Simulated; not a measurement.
# Li2HfN2: symmetry broken, then relaxed, part 2 of 3

This session takes Li2HfN2 and sets out to relax the cell and break the symmetry and see whether a relaxation comes back.

DFT LDA, scalar-relativistic, plane waves, PAW. Earlier steps stand in the parts before.

## (4) The same system, input altered

input.yaml reads:

```yaml
crystal:
  lattice:
    - [3.1986884633, 0.0, 0.0]
    - [-1.5993442317, 2.770145468, 0.0]
    - [0.0, 0.0, 5.334964727]
  atoms:
    - { symbol: Li, position: [0.6666666667, 0.3333333333, 0.3834557817] }
    - { symbol: Li, position: [0.3333333333, 0.6666666667, 0.6165442183] }
    - { symbol: Hf, position: [0.0, 0.0, 0.0] }
    - { symbol: "N", position: [0.6666666667, 0.3333333333, 0.7765643184] }
    - { symbol: "N", position: [0.3333333333, 0.6666666667, 0.2234356816] }
basis:
  ecutwfc: 420
kpoints:
  mp_grid: { grid: [12, 12, 6] }
hamiltonian:
  xc: lda
  hubbard: { sites: [{ species: "N", l: f, u_eff: 30.0 }] }
scf:
  occupations: { method: gaussian, width: 0.02 }
  max_iter: 50
output:
  forces: true
  eigenvalues: true
  stress: true
```

Launch:

```
$ dft run input.yaml --threads 1 --pin off --max-ram 2560MiB --backend cpu --events-out ev --progress --plain --runs-dir out
```

What it wrote:

```text
Error: inconsistent input (hamiltonian.hubbard.sites[].l, hamiltonian.hubbard.sites[].shell): the file of N doesn't list 4f, and it can't be added: PBE doesn't bind the shell 4f of the free atom, whose level lies at +1.14 eV. Type an atom or ion with it (hamiltonian.pseudopotentials.projection_atoms), take another file or name another shell
```

It took 0.26 s on 1 thread of Arm Neoverse V1, shared host; peak memory 0.083 GiB.

## (5) Diagnosis

Nothing was computed: the input was turned down at the start. The line that matters: «inconsistent input (hamiltonian.hubbard.sites[].l, hamiltonian.hubbard.sites[].shell): the file of N doesn't list 4f, and it can't be added: PBE doesn't bind the shell 4f of the free atom, whose level lies at +1.14 eV ...»

In the input, hamiltonian.hubbard.sites is [{species: N, l: f, u_eff: 30.0}]. U was placed on a shell that is absent, full or empty, where it has nothing to correct.

Fix: delete hamiltonian.hubbard.sites.

## (6) Zero of the scan

input.yaml reads:

```yaml
crystal:
  lattice:
    - [3.1986884633, 0.0, 0.0]
    - [-1.5993442317, 2.770145468, 0.0]
    - [0.0, 0.0, 5.334964727]
  atoms:
    - { symbol: Li, position: [0.6666666667, 0.3333333333, 0.3834557817] }
    - { symbol: Li, position: [0.3333333333, 0.6666666667, 0.6165442183] }
    - { symbol: Hf, position: [0.0, 0.0, 0.0] }
    - { symbol: "N", position: [0.6666666667, 0.3333333333, 0.7765643184] }
    - { symbol: "N", position: [0.3333333333, 0.6666666667, 0.2234356816] }
basis:
  ecutwfc: 420
kpoints:
  mp_grid: { grid: [12, 12, 4] }
hamiltonian:
  xc: lda
scf:
  occupations: { method: gaussian, width: 0.05 }
output:
  forces: true
  stress: true
  eigenvalues: true
  write_density: true
  write_potential: true
  elf: true
  volumetric_format: npy
```

Launch:

```
$ dft run input.yaml --threads 1 --pin off --max-ram 2560MiB --backend cpu --events-out ev --progress --plain --runs-dir out
```

What it wrote:

```text
Warning: RAYON_NUM_THREADS=1 ignored (pool sized by the plan → 1); use --threads N
[... 8 set-up lines as earlier in the session ...]
Crystal: 5 atoms, lattice volume = 47.272 Å³
Basis set: ecut = 420 eV, 953 PW (Γ)
Bands: 26, of which v1, the nominal top of the filled ones, is band 21 counted from 1 (20 counted from 0)
[... 1 set-up line as earlier in the session ...]
Space group: P-3m1 (ITA 164), of the structure as read, at distance tolerance 3.6e-5 Å
k-points: 69 of 576
[... 12 set-up lines as earlier in the session ...]
SCF iter   1: F=—  HF=-16634.657542 eV  |F-HF|=—  |Δ(HF+E_count)|=         —  Δρ=1.41e-2  dr2=1.02e-1  ethr=1.77e-3  ⟨swp⟩=5.4  Hψ=6773  notcnv=0
preconditioner: auto → Resta (q_TF=auto, 2.675 Å⁻¹)  ε∞=4.7  [insulator: Δε(μ)=1.562 eV  Ē_g=16.837 eV  σ=0.050 eV  W_gap=1.00  n_scr=22 (ndim 8)  ℏωp=32.4 eV  f_vac=0.013  D(μ)=0.00/eV (n_scr^D=0)  ε∞_Penn≈4.7]
SCF iter   2: F=—  HF=-16634.626335 eV  |F-HF|=—  |Δ(HF+E_count)|=   3.12e-2  Δρ=4.51e-3  dr2=3.37e-3  ethr=2.44e-4  ⟨swp⟩=2.2  Hψ=2990  notcnv=0  defer=69
SCF iter   3: F=—  HF=-16634.624097 eV  |F-HF|=—  |Δ(HF+E_count)|=   2.24e-3  Δρ=2.12e-3  dr2=1.14e-3  ethr=8.03e-6  ⟨swp⟩=2.0  Hψ=3106  notcnv=0  defer=69
SCF iter   4: F=—  HF=-16634.623654 eV  |F-HF|=—  |Δ(HF+E_count)|=   4.44e-4  Δρ=5.99e-4  dr2=1.36e-4  ethr=2.72e-6  ⟨swp⟩=2.0  Hψ=2910  notcnv=0  defer=69
SCF iter   5: F=—  HF=-16634.623579 eV  |F-HF|=—  |Δ(HF+E_count)|=   7.51e-5  Δρ=2.36e-4  dr2=2.26e-5  ethr=3.25e-7  ⟨swp⟩=2.1  Hψ=3113  notcnv=0  defer=69
SCF iter   6: F=—  HF=-16634.623575 eV  |F-HF|=—  |Δ(HF+E_count)|=   3.82e-6  Δρ=4.04e-5  dr2=7.44e-7  ethr=5.39e-8  ⟨swp⟩=2.0  Hψ=3105  notcnv=0  defer=69
SCF iter   7: F=-16634.623575 eV  HF=-16634.623575 eV  |F-HF|=3.86e-9  |Δ(HF+E_count)|=   1.30e-8  Δρ=5.02e-6  dr2=1.35e-8  ethr=2.38e-10  ⟨swp⟩=12.1  Hψ=12516  notcnv=0
SCF 1 converged in 7 iterations: F = -16634.623575 eV  dr2 = 1.35e-8
  Residual-converged pass: ⟨swp⟩=1.0  Hψ=2071  notcnv=0  max |occ|·‖R‖ = 7.1e-9 eV (tolerance 1.0e-8 eV)  dr2=1.35e-8  dr2_onsite=1.62e-9  max |Δocc| = 5.4e-144
SCF converged after 7 iterations
Free energy (F): -16634.623575 eV
Harris-Foulkes:  -16634.623575 eV  (|F-HF|=3.86e-9)
Internal energy: -16634.623575 eV  (E = F + TS)
E sigma→0 (E₀):  -16634.623575 eV
Fermi energy:    13.551766 eV
--- Per-component energies (eV) ---
  E_band       = -170.493554
  E_kinetic    = 734.109648
  E_local      = -7284.532531  (includes V_loc(G=0)·N_el)
  E_nonlocal   = -1203.258018
  E_hartree    = 3342.043044
  E_xc         = -441.322478
  E_vxc        = -450.988094  (∫ρ·V_xc dr)
  E_paw        = -6959.770077  (= ΣΔE_a)
  E_vpaw       = 1350.093064  (= ΣTr[D̂ρ^β])
  E_aug_tail   = 0.000249  (compensation charges beyond the density's cutoff)
  E_ewald      = -4824.510742
  E_core_change = 2.617331  (= ΣΔE_core)
  E_smearing   = -0.000000  (= −TS)
  E_closure    = 0.000000  (closes the sum)
  Σ components = -16634.623575   (vs F -16634.623575, Δ=0.00e0)
--- Forces (eV/Å), atoms counted from 1 ---
  atom   1  Li    -0.00000000    -0.00000000    -0.00023580
  atom   2  Li     0.00000000     0.00000000     0.00023580
  atom   3  Hf    -0.00000000    -0.00000000     0.00000000
  atom   4  N     -0.00000000     0.00000000    -0.00061003
  atom   5  N      0.00000000     0.00000000     0.00061003
  max |Σ_I F_I| component: 1.39e-17 eV/Å
--- Stress (GPa, compression-positive) ---
       -0.006401      -0.000000      -0.000000
       -0.000000      -0.006401      -0.000000
       -0.000000      -0.000000      -0.009299
  P = ⅓ Tr σ = -0.0074 GPa (-0.074 kbar)
--- Band table (eV; the first three rows and the last of 69) ---
  k-point 0: bands = ["-48.0878", "-30.6378", "-30.3936", "-17.0120", "-16.5609", "-16.5609", "-1.3606", "0.4839", "1.9596", "1.9767", "1.9767", "2.0154", "2.0154", "2.0619", "2.2069", "7.5436", "9.6788", "9.6788", "12.2814", "12.6826", "12.6826", "16.1327", "16.1327", "16.5610", "17.7215", "20.1393"]
  k-point 1: bands = ["-48.0878", "-30.6384", "-30.3931", "-17.0117", "-16.5609", "-16.5609", "-1.3365", "0.4267", "1.9596", "1.9765", "1.9765", "2.0155", "2.0155", "2.0619", "2.1826", "7.9721", "9.7197", "9.7197", "11.5115", "12.5680", "12.5680", "16.0817", "16.0817", "16.8502", "18.3290", "20.2684"]
  k-point 2: bands = ["-48.0878", "-30.6390", "-30.3925", "-17.0113", "-16.5609", "-16.5609", "-1.3111", "0.3684", "1.9597", "1.9764", "1.9764", "2.0155", "2.0155", "2.0619", "2.1607", "8.6031", "9.7635", "9.7635", "10.6092", "12.4542", "12.4542", "16.0313", "16.0313", "17.1252", "19.3526", "19.9610"]
  k-point 68: bands = ["-48.0413", "-30.5017", "-30.5017", "-17.0724", "-17.0724", "-16.8359", "0.2189", "0.2189", "1.9799", "1.9881", "1.9881", "1.9973", "2.0325", "2.0989", "2.0989", "9.1185", "9.1199", "9.1199", "10.0925", "10.5148", "10.5148", "16.8897", "17.2839", "17.2839", "18.7171", "22.0503"]
```

Wall time 6.5 s (1 thread of Arm Neoverse V1, shared host); peak memory 0.36 GiB.

Density in a lattice plane of the grid's cell (edges 3.20 and 5.33 Å, at 0.333 of the third edge), which holds Li and N.

Ten even steps from '0' (0.06 e/Å³) to '9' (7.13 e/Å³):
```
00110000000000
00000000111100
00000001333210
00000012444320
00000012444310
00000001233210
00000000111100
00000000000000
00000000000000
00000000000000
00000000143100
00000000598300
00000000487200
00000000021000
00000000000000
00000000000000
00000000000000
00000000000000
01110000000000
01110000000000
```
Columns run along the first of these edges and rows up along the second, over one cell in 14 and 20 even steps from the bottom left corner. Atoms in the plane (fractional): Li at (0.67, 0.38), N at (0.67, 0.78).

ELF in the same plane.

Ten even steps from ' ' (0.03) to '@' (0.98):
```
..::::::....::==**##**++--..
............==####%%%%##**--
--..    ..==##%%##****####**
++::  ..--**##%%++..::**%%##
**::....--**%%%%++::--**%%##
++::  ..--**##%%##****##%%##
--..    ::==##%%%%%%%%%%##**
..        ::++##########**==
          ..::--::::::--::::
                  ..        
  ..::::..      ==##**--    
..--====--..  ::%%@@@@**..  
--++****++::  ..##@@@@++    
++**####**==..  ..==--..  ::
****####**++--          ..==
++++++++++==--..        ::--
----------::::....    ....::
....::::....................
..::::::....    ........    
..::--::....  ..--====::..  
```
Columns run along the first of these edges and rows up along the second, over one cell in 14 and 20 even steps from the bottom left corner. Atoms in the plane (fractional): Li at (0.67, 0.38), N at (0.67, 0.78).

Both are smooth fields of the valence electrons: close to the nuclei they are not physical.

Outside the cores ELF peaks at 0.84 beside N, off the lines to its neighbours, 0.7 Å from N; 0.83 in the shell around N, 0.7 Å from N.

The reference gives a free energy of -16634.6236 eV, pressure -0.01 GPa, largest force 0.001 eV/Å and gap on the mesh 1.74 eV.

## (7) The disturbance

All atoms moved at random, sigma 0.1 Å a component, cell strained at random, sigma 0.01. Displacements in the unstrained cell, with the mean shift removed:

```tsv
atom	ux (Å)	uy (Å)	uz (Å)
Li1	0.091	-0.035	0.063
Li2	-0.134	0.065	0.235
Hf3	-0.170	-0.053	-0.032
N4	0.067	0.018	-0.061
N5	0.146	0.006	-0.204
```

Strain (xx, yy, zz, yz, xz, xy; engineering shear): (-0.0066, 0.0037, -0.0160, -0.0086, -0.0020, 0.0136).

## (8) Single point of the disturbed structure

input.yaml reads:

```yaml
crystal:
  lattice:
    - [3.1774853521, 0.0217823823, -0.0031931245]
    - [-1.5698785797, 2.7694988398, -0.0103360424]
    - [-0.0053256848, -0.0229807515, 5.2496331154]
  atoms:
    - { symbol: Li, position: [0.6886834851, 0.3205491562, 0.3952234434] }
    - { symbol: Li, position: [0.3031719844, 0.6899494192, 0.6605015737] }
    - { symbol: Hf, position: [-0.0626136858, -0.0189694077, -0.0060164666] }
    - { symbol: "N", position: [0.6907919252, 0.3397247719, 0.7651123708] }
    - { symbol: "N", position: [0.3799662912, 0.6687460604, 0.1851790787] }
basis:
  ecutwfc: 420
kpoints:
  mp_grid: { grid: [12, 12, 4] }
hamiltonian:
  xc: lda
scf:
  occupations: { method: gaussian, width: 0.05 }
output:
  forces: true
  stress: true
  eigenvalues: true
  write_density: true
  write_potential: true
  elf: true
  volumetric_format: npy
```

Launch:

```
$ dft run input.yaml --threads 1 --pin off --max-ram 2560MiB --backend cpu --events-out ev --progress --plain --runs-dir out
```

What it wrote (excerpt; [...] marks lines left out):

```text
Warning: RAYON_NUM_THREADS=1 ignored (pool sized by the plan → 1); use --threads N
[...]
[... 5 set-up lines as earlier in the session ...]
[...]
Crystal: 5 atoms, lattice volume = 46.376 Å³
[...]
  atom   2  Li     1.04348982    -0.29221975    -1.62871809
  atom   3  Hf     3.80455242     1.81166440    -1.27796584
  atom   4  N     -1.08706960     0.02065441    -0.48408327
  atom   5  N     -3.46088145    -1.71561022     3.89878699
[...]
--- Stress (GPa, compression-positive) ---
       24.845408       9.109743     -11.580401
        9.109743      12.813348      -4.339907
      -11.580401      -4.339907      25.427249
  P = ⅓ Tr σ = 21.0287 GPa (210.287 kbar)
--- Band table (eV; the first three rows and the last of 292) ---
[... band rows left out ...]
[...]
```

It took 46 s on 1 thread of Arm Neoverse V1, shared host; peak memory 0.56 GiB.

Density in a lattice plane of the grid's cell (edges 3.18 and 5.25 Å, at 0.321 of the third edge), which holds Li and N.

Ten even steps from ' ' (0.05 e/Å³) to '@' (7.68 e/Å³):
```
                            
                ........    
              ..::----::..  
              ..--====--::..
              ::--====--::..
              ..::------..  
                ........    
                            
                            
                    ..      
                ..==++::    
                --@@@@++..  
                ::++**--    
                  ....      
                            
                            
                            
                            
  ....                      
  ....                      
```
Columns run along the first of these edges and rows up along the second, over one cell in 14 and 20 even steps from the bottom left corner. Atoms in the plane (fractional): Li at (0.69, 0.40), N at (0.69, 0.77).

ELF in the same plane.

Ten even steps from '0' (0.02) to '9' (0.98):
```
12211013566421
11110146788753
21001368777775
52112578632577
63113688511578
63113678755788
52002578888887
31001367777776
10000233322333
00000000011100
00110000488510
01222001799830
14444200599610
35665410023101
45666531000002
34566542100012
22344432100011
11222221100000
12211111111000
12211001233111
```
Columns run along the first of these edges and rows up along the second, over one cell in 14 and 20 even steps from the bottom left corner. Atoms in the plane (fractional): Li at (0.69, 0.40), N at (0.69, 0.77).

Both are smooth fields of the valence electrons: close to the nuclei they are not physical.

Maxima of ELF outside the ion cores: 0.85 on the N–Li line, 0.7 Å from N; 0.85 beside N, off the lines to its neighbours, 0.7 Å from N; 0.84 in the shell around N, 0.7 Å from N.

## (9) Changed: ecutwfc left out

Changes to input.yaml since step 8:

```diff
@@ -11,4 +11,2 @@
     - { symbol: "N", position: [0.3799662912, 0.6687460604, 0.1851790787] }
-basis:
-  ecutwfc: 420
 kpoints:
@@ -21,7 +19,3 @@
   forces: true
+  eigenvalues: true
   stress: true
-  eigenvalues: true
-  write_density: true
-  write_potential: true
-  elf: true
-  volumetric_format: npy
```

Launch:

```
$ dft run input.yaml --threads 1 --pin off --max-ram 2560MiB --backend cpu --events-out ev --progress --plain --runs-dir out
```

What it wrote (excerpt; [...] marks lines left out):

```text
Warning: RAYON_NUM_THREADS=1 ignored (pool sized by the plan → 1); use --threads N
[...]
[... 5 set-up lines as earlier in the session ...]
[...]
Crystal: 5 atoms, lattice volume = 46.376 Å³
[...]
  atom   2  Li     1.04348988    -0.29221972    -1.62871802
  atom   3  Hf     3.80455240     1.81166436    -1.27796609
  atom   4  N     -1.08706952     0.02065439    -0.48408322
  atom   5  N     -3.46088164    -1.71561034     3.89878728
[...]
--- Stress (GPa, compression-positive) ---
       24.845409       9.109744     -11.580402
        9.109744      12.813349      -4.339907
      -11.580402      -4.339907      25.427250
  P = ⅓ Tr σ = 21.0287 GPa (210.287 kbar)
--- Band table (eV; the first three rows and the last of 292) ---
[... band rows left out ...]
[...]
```

It took 43 s on 1 thread of Arm Neoverse V1, shared host; peak memory 0.57 GiB.

```tsv
run	ending	energy change	pressure (GPa)	gap (eV)	force (eV/Å)	cycles	time
step 8	converged	0	21.0	2.47	5.49	8	46 s
variant	converged	0.0 meV/atom	21.0	2.47	5.49	8	43 s
```

The changed keys (ecutwfc) make no visible difference here (energy 0.0 meV/atom).

[end of part 2 of 3]
